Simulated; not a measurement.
# GaH₂+ (triplet): one geometry, many settings at angle H2–Ga1–H3 = 71.9°

What do other methods and options give for GaH₂+ (triplet) at this geometry, and how long do they take?

Method: the settings change from run to run; program: unnamed code, Gaussian basis.

9 further runs of the same task are left out: 6 that didn't finish, 3 set aside as unsound or not needed.

## (1) The geometry

The geometry derives from a PBE0/def2-TZVP stationary point (not a proven minimum). One angle is set to the value named; bond lengths are kept. No spin-orbit coupling is included. The filled d shell of Ga may be among the frozen orbitals whatever the setting's name suggests; the logs give the count.

3 atoms, charge 1, spin multiplicity 3.

Atoms are counted from 1 here; the program's logs count them from 0.

Bond lengths: Ga1–H2 1.768 Å, Ga1–H3 1.768 Å. Angles: H2–Ga1–H3 71.9°.

## (2) BCCD/cc-pVTZ

Input file in.yaml:

```yaml
crystal:
  periodic: [false, false, false]
  atoms:
    - {symbol: Ga, position_ang: [0.000000, 0.000000, -0.040218]}
    - {symbol: H, position_ang: [0.000000, 1.038252, 1.391008]}
    - {symbol: H, position_ang: [0.000000, -1.038252, 1.391008]}
basis:
  gaussian: {orbitals: cc-pVTZ}
total_charge: 1
magnetization: {spin_polarized: true, initial_magnetization: 2}
hamiltonian: {xc: {name: r2SCAN}}
correlation: {method: bccd, electrons: outside_noble_gas}
accuracy: high
```

On the command line:

```bash
> dft run in.yaml --threads 1 --pin off --events-out ev --progress --plain --max-ram 2393MiB
```

Output:

```text
Functional definition: r2SCAN
  name "r2SCAN"
  cite "Furness, Kaplan, Ning, Perdew & Sun, J. Phys. Chem. Lett. 11, 8208 (2020) doi:10.1021/acs.jpclett.0c02405"
  cite "Furness, Kaplan, Ning, Perdew & Sun, J. Phys. Chem. Lett. 11, 9248 (2020) doi:10.1021/acs.jpclett.0c03077"
  parent r2scan
  parameter k0 = 0.174
  parameter k1 = 0.065
  parameter a1 = 4.9479
  exchange = r2scan_x(k0 = k0, k1 = k1, a1 = a1)
  correlation = r2scan_c
1088 factors; integrals over basis functions are off by at most 4.2e-9 eV
mean field evaluation 1: about -52398.7190 eV, gradient 1.0e1 eV
mean field evaluation 2: about -52398.7094 eV, gradient 1.0e1 eV
mean field evaluation 4: about -52399.4715 eV, gradient 1.6e0 eV
mean field evaluation 8: about -52399.4844 eV, gradient 1.6e-2 eV
mean field evaluation 16: about -52399.4844 eV, gradient 6.9e-7 eV
mean field -52399.48443596 eV, -1925.6455353751 hartree, gradient 2.4e-8 eV, S^2 2.020429; 0 other end points of the search recorded, 0 dependent functions left out
14 core orbitals not correlated: weight in the atoms' cores, before any rotation towards them, 0.998 or more for the frozen orbitals, at most 0.001 for the correlated occupied ones
reference -52356.04237768 eV, -1924.0490691796 hartree; 3, 1 occupied and 54, 56 virtual orbitals, 1088 factors
second order -1.15330479 eV of doubles, -0.11090785 eV of singles
cycle   1  -1.48781560 eV  change   -2.2e-1 eV  update   4.7e-2
cycle   2  -1.62221878 eV  change   -1.3e-1 eV  update   2.3e-2
cycle   3  -1.63573782 eV  change   -1.4e-2 eV  update   8.2e-3
cycle   4  -1.63973528 eV  change   -4.0e-3 eV  update   3.0e-3
cycle   5  -1.63952147 eV  change    2.1e-4 eV  update   1.4e-3
cycle   6  -1.63939625 eV  change    1.3e-4 eV  update   5.0e-4
cycle   7  -1.63938939 eV  change    6.9e-6 eV  update   1.6e-4
cycle   8  -1.63933333 eV  change    5.6e-5 eV  update   4.2e-5
cycle   9  -1.63933029 eV  change    3.0e-6 eV  update   1.1e-5
cycle  10  -1.63933074 eV  change   -4.4e-7 eV  update   3.1e-6
cycle  11  -1.63933015 eV  change    5.8e-7 eV  update   1.2e-6
cycle  12  -1.63933021 eV  change   -5.2e-8 eV  update   4.0e-7
cycle  13  -1.63933033 eV  change   -1.3e-7 eV  update   1.4e-7
cycle  14  -1.63933035 eV  change   -1.8e-8 eV  update   4.4e-8
cycle  15  -1.63933035 eV  change    2.4e-9 eV  update   2.0e-8
cycle  16  -1.63933034 eV  change    3.2e-9 eV  update   8.0e-8
cycle  17  -1.63933037 eV  change   -2.7e-8 eV  update   2.9e-8
cycle  18  -1.63933038 eV  change   -4.6e-9 eV  update   8.3e-9
cycle  19  -1.63933038 eV  change  -2.6e-10 eV  update   2.3e-9
cycle  20  -1.63933038 eV  change  -8.1e-10 eV  update  8.4e-10
cycle  21  -1.63933038 eV  change  -5.8e-10 eV  update  3.3e-10
cycle  22  -1.63933038 eV  change  -8.1e-11 eV  update  1.0e-10
Total energy: -52357.68170806 eV, -1924.1093134598 hartree
```

It took 30 s on 1 thread of Intel Xeon at 2.50GHz, shared host; peak memory 0.38 GiB.

From the report: ⟨S²⟩ of the determinant 2.020 (pure triplet: 2.00); correlation -1.6393 eV; largest double amplitude 0.09.

## (3) CCSDT(Q) on ROHF/6-31G

Input file in.yaml:

```yaml
crystal:
  periodic: [false, false, false]
  atoms:
    - {symbol: Ga, position_ang: [0.000000, 0.000000, -0.040218]}
    - {symbol: H, position_ang: [0.000000, 1.038252, 1.391008]}
    - {symbol: H, position_ang: [0.000000, -1.038252, 1.391008]}
basis:
  gaussian: {orbitals: 6-31G}
total_charge: 1
magnetization: {spin_polarized: false, initial_magnetization: 2}
hamiltonian: {pseudopotentials: {relativity: none}}
correlation: {method: ccsdt_q, electrons: outside_noble_gas, diis_vectors: 2}
```

Same command.

Output:

```text
Functional definition: HF
  name "HF"
  cite "Fock, Z. Phys. 61, 126 (1930) doi:10.1007/BF01340294"
  parent pbe
  exchange = exact_x
  correlation = 0
526 factors; integrals over basis functions are off by at most 6.6e-8 eV
mean field evaluation 1: about -52345.6865 eV, gradient 4.5e0 eV
mean field evaluation 2: about -52345.7005 eV, gradient 4.5e0 eV
mean field evaluation 4: about -52345.9284 eV, gradient 2.7e-1 eV
mean field evaluation 8: about -52345.9287 eV, gradient 7.5e-7 eV
mean field evaluation 16: about -52345.5545 eV, gradient 2.8e0 eV
mean field -52345.92874704 eV, -1923.6774001089 hartree, gradient 5.1e-6 eV, S^2 2.000000; 2 other end points of the search recorded, 0 dependent functions left out
mean field evaluation 32: about -52346.3146 eV, gradient 3.5e-1 eV
14 core orbitals not correlated: weight in the atoms' cores, before any rotation towards them, 0.997 or more for the frozen orbitals, at most 0.003 for the correlated occupied ones
reference -52345.92874704 eV, -1923.6774001089 hartree; 3, 1 occupied and 16, 18 virtual orbitals, 526 factors
second order -0.69796396 eV of doubles, -0.20875629 eV of singles
cycle   1  -1.16084716 eV  change   -2.5e-1 eV  update   5.5e-2
cycle   2  -1.31926381 eV  change   -1.6e-1 eV  update   2.6e-2
cycle   3  -1.33676299 eV  change   -1.7e-2 eV  update   7.9e-3
cycle   4  -1.33968841 eV  change   -2.9e-3 eV  update   1.9e-3
cycle   5  -1.33953786 eV  change    1.5e-4 eV  update   8.1e-4
cycle   6  -1.33950211 eV  change    3.6e-5 eV  update   2.2e-4
cycle   7  -1.33958036 eV  change   -7.8e-5 eV  update   9.9e-5
cycle   8  -1.33965101 eV  change   -7.1e-5 eV  update   3.5e-5
cycle   9  -1.33968310 eV  change   -3.2e-5 eV  update   1.6e-5
cycle  10  -1.33969069 eV  change   -7.6e-6 eV  update   5.8e-6
cycle  11  -1.33969204 eV  change   -1.4e-6 eV  update   2.6e-6
cycle  12  -1.33969287 eV  change   -8.3e-7 eV  update   9.5e-7
cycle  13  -1.33969307 eV  change   -2.0e-7 eV  update   4.3e-7
perturbative correction -0.00004618 eV, -0.0000016972 hartree
Total energy: -52347.26848630 eV, -1923.7266346185 hartree
```

Run time: 6.5 s. Hardware: 1 thread of Intel Xeon at 2.50GHz, shared host.

From the report: correlation -1.3397 eV; T1 0.039; largest double amplitude 0.11.

## (4) CCSD on UHF/cc-pVTZ

Input file in.yaml:

```yaml
crystal:
  periodic: [false, false, false]
  atoms:
    - {symbol: Ga, position_ang: [0.000000, 0.000000, -0.040218]}
    - {symbol: H, position_ang: [0.000000, 1.038252, 1.391008]}
    - {symbol: H, position_ang: [0.000000, -1.038252, 1.391008]}
basis:
  gaussian: {orbitals: cc-pVTZ}
total_charge: 1
magnetization: {spin_polarized: true, initial_magnetization: 2}
correlation: {method: ccsd, electrons: outside_noble_gas}
output: {forces: true}
```

The command is unchanged.

Output:

```text
Functional definition: HF
  name "HF"
  cite "Fock, Z. Phys. 61, 126 (1930) doi:10.1007/BF01340294"
  parent pbe
  exchange = exact_x
  correlation = 0
438 factors; integrals over basis functions are off by at most 7.8e-4 eV
mean field evaluation 1: about -52355.7951 eV, gradient 6.6e0 eV
mean field evaluation 2: about -52355.7963 eV, gradient 6.6e0 eV
mean field evaluation 4: about -52356.4511 eV, gradient 1.0e0 eV
mean field evaluation 8: about -52356.4735 eV, gradient 7.7e-4 eV
mean field evaluation 16: about -52356.4725 eV, gradient 1.4e-1 eV
mean field -52356.47349710 eV, -1924.0649125259 hartree, gradient 1.5e-6 eV, S^2 2.051438; 0 other end points of the search recorded, 0 dependent functions left out
14 core orbitals not correlated: weight in the atoms' cores, before any rotation towards them, 0.999 or more for the frozen orbitals, at most 0.001 for the correlated occupied ones
reference -52356.47349710 eV, -1924.0649125259 hartree; 3, 1 occupied and 54, 56 virtual orbitals, 438 factors
second order -1.03851277 eV of doubles, -0.00000000 eV of singles
cycle   1  -1.27775472 eV  change   -2.4e-1 eV  update   5.4e-2
cycle   2  -1.46060891 eV  change   -1.8e-1 eV  update   2.9e-2
cycle   3  -1.47655391 eV  change   -1.6e-2 eV  update   9.0e-3
cycle   4  -1.48151554 eV  change   -5.0e-3 eV  update   2.9e-3
cycle   5  -1.48199645 eV  change   -4.8e-4 eV  update   1.2e-3
cycle   6  -1.48188572 eV  change    1.1e-4 eV  update   4.3e-4
cycle   7  -1.48203040 eV  change   -1.4e-4 eV  update   1.3e-4
cycle   8  -1.48198489 eV  change    4.6e-5 eV  update   3.6e-5
cycle   9  -1.48197723 eV  change    7.7e-6 eV  update   9.9e-6
cycle  10  -1.48198189 eV  change   -4.7e-6 eV  update   2.7e-6
cycle  11  -1.48198257 eV  change   -6.9e-7 eV  update   9.4e-7
the calculation of the forces begins
Total energy: -52357.95547967 eV, -1924.1193743810 hartree
Atom 0 at     0.000000     0.000000    -0.040218 Å, force     0.000000    -0.000000    -0.165247 eV/Å
Atom 1 at     0.000000     1.038252     1.391008 Å, force    -0.000000    -0.020889     0.082623 eV/Å
Atom 2 at     0.000000    -1.038252     1.391008 Å, force    -0.000000     0.020889     0.082623 eV/Å
Dipole moment:    -0.000000     0.000000     0.140603 e Å
```

Wall time 12 s (1 thread of Intel Xeon at 2.50GHz, shared host).

From the report: ⟨S²⟩ of the determinant 2.051 (pure triplet: 2.00); correlation -1.4820 eV; T1 0.027; largest double amplitude 0.09.

## (5) CCSD(T)/6-31G*

in.yaml: that of step 4 with these lines changed.

```diff
@@ -7,6 +7,8 @@
 basis:
-  gaussian: {orbitals: cc-pVTZ}
+  gaussian: {orbitals: "6-31G*"}
 total_charge: 1
 magnetization: {spin_polarized: true, initial_magnetization: 2}
-correlation: {method: ccsd, electrons: outside_noble_gas}
+hamiltonian: {xc: {name: PBE}, pseudopotentials: {relativity: scalar}}
+correlation: {method: ccsd_t, electrons: all}
+accuracy: high
 output: {forces: true}
```

Launched as before.

Output:

```text
Functional definition: PBE
  name "PBE"
  cite "Perdew, Burke & Ernzerhof, Phys. Rev. Lett. 77, 3865 (1996) doi:10.1103/PhysRevLett.77.3865"
  parent pbe
  parameter kappa = 0.804
  parameter beta = 0.06672455060314922
  exchange = pbe_x(kappa = kappa, mu = beta*pi^2/3)
  correlation = pbe_c(beta = beta)
641 factors; integrals over basis functions are off by at most 3.3e-9 eV
mean field evaluation 1: about -52797.1854 eV, gradient 9.6e0 eV
mean field evaluation 2: about -52797.1819 eV, gradient 9.6e0 eV
mean field evaluation 4: about -52797.6978 eV, gradient 2.5e0 eV
mean field evaluation 8: about -52797.7106 eV, gradient 2.2e-2 eV
mean field evaluation 16: about -52797.7106 eV, gradient 1.1e-7 eV
mean field -52797.71064218 eV, -1940.2800785266 hartree, gradient 5.2e-9 eV, S^2 2.008266; 0 other end points of the search recorded, 0 dependent functions left out
reference -52761.65707532 eV, -1938.9551343822 hartree; 17, 15 occupied and 22, 24 virtual orbitals, 641 factors
second order -7.77418556 eV of doubles, -0.59004692 eV of singles
cycle   1  -6.90054008 eV  change     1.4e0 eV  update   9.9e-2
cycle   2  -7.40501426 eV  change   -5.0e-1 eV  update   4.1e-2
cycle   3  -7.47004332 eV  change   -6.5e-2 eV  update   1.4e-2
cycle   4  -7.46154669 eV  change    8.5e-3 eV  update   4.9e-3
cycle   5  -7.46759861 eV  change   -6.1e-3 eV  update   2.2e-3
cycle   6  -7.46892124 eV  change   -1.3e-3 eV  update   9.1e-4
cycle   7  -7.46800988 eV  change    9.1e-4 eV  update   3.9e-4
cycle   8  -7.46823819 eV  change   -2.3e-4 eV  update   1.3e-4
cycle   9  -7.46827225 eV  change   -3.4e-5 eV  update   3.9e-5
cycle  10  -7.46823235 eV  change    4.0e-5 eV  update   1.1e-5
cycle  11  -7.46824398 eV  change   -1.2e-5 eV  update   3.8e-6
cycle  12  -7.46824335 eV  change    6.3e-7 eV  update   1.2e-6
cycle  13  -7.46824224 eV  change    1.1e-6 eV  update   3.6e-7
cycle  14  -7.46824320 eV  change   -9.6e-7 eV  update   1.1e-7
cycle  15  -7.46824305 eV  change    1.5e-7 eV  update   5.0e-8
cycle  16  -7.46824306 eV  change   -8.0e-9 eV  update   2.7e-8
cycle  17  -7.46824297 eV  change    9.3e-8 eV  update   4.5e-8
cycle  18  -7.46824293 eV  change    4.1e-8 eV  update   1.4e-8
cycle  19  -7.46824293 eV  change   9.1e-10 eV  update   4.9e-9
cycle  20  -7.46824292 eV  change    4.5e-9 eV  update   2.1e-9
cycle  21  -7.46824292 eV  change  -5.2e-10 eV  update  7.8e-10
perturbative correction -0.22159628 eV, -0.0081435129 hartree
the calculation of the forces begins
Total energy: -52769.34691451 eV, -1939.2377307604 hartree
Relativity: scalar
Atom 0 at     0.000000     0.000000    -0.040218 Å, force    -0.000000    -0.000000    -0.292113 eV/Å
Atom 1 at     0.000000     1.038252     1.391008 Å, force     0.000000     0.192799     0.146057 eV/Å
Atom 2 at     0.000000    -1.038252     1.391008 Å, force     0.000000    -0.192799     0.146057 eV/Å
Dipole moment:    -0.000000    -0.000000     0.192224 e Å
```

Run time: 62 s. Hardware: 1 thread of Intel Xeon at 2.50GHz, shared host; peak memory 0.29 GiB.

From the report: ⟨S²⟩ of the determinant 2.008 (pure triplet: 2.00); correlation -7.6898 eV; T1 0.013; largest double amplitude 0.10. The orbitals are Kohn-Sham ones, so correlation energy and T1 don't compare with those on Hartree-Fock orbitals.

## (6) All runs side by side

Where basis and cores are those of an earlier FCI/cc-pVTZ run (-52357.9801 eV), and the state is the same kind, the miss against it is given.

| level | correlated | functions | energy (eV) | from FCI (meV) | time |
| --- | --- | --- | --- | --- | --- |
| BCCD/cc-pVTZ (on r2SCAN orbitals) | outside noble gas | 71 | -52357.6817 | 298.4 | 30 s |
| CCSDT(Q) on ROHF/6-31G | outside noble gas | 33 | -52347.2685 |  | 6.5 s |
| CCSD on UHF/cc-pVTZ | outside noble gas | 71 | -52357.9555 | 24.6 | 12 s |
| CCSD(T)/6-31G* (on PBE orbitals, relativity set) | all | 39 | -52769.3469 |  | 62 s |

## (7) Summary of results

```
quantity                                                   value
    runs                                                       4
quickest                           CCSDT(Q) on ROHF/6-31G, 6.5 s
 slowest  CCSD(T)/6-31G* (on PBE orbitals, relativity set), 62 s
```

In words: Total energies in different bases, with other cores or another treatment of relativity can't be set against each other. CCSD(T)/6-31G* (on PBE orbitals, relativity set) took 9 times as long as CCSDT(Q) on ROHF/6-31G; the jobs differ in more than the method. Among the correlated runs with a miss given, it spans +25 to +298 meV. Cores frozen from Kohn-Sham orbitals shift the total energy.
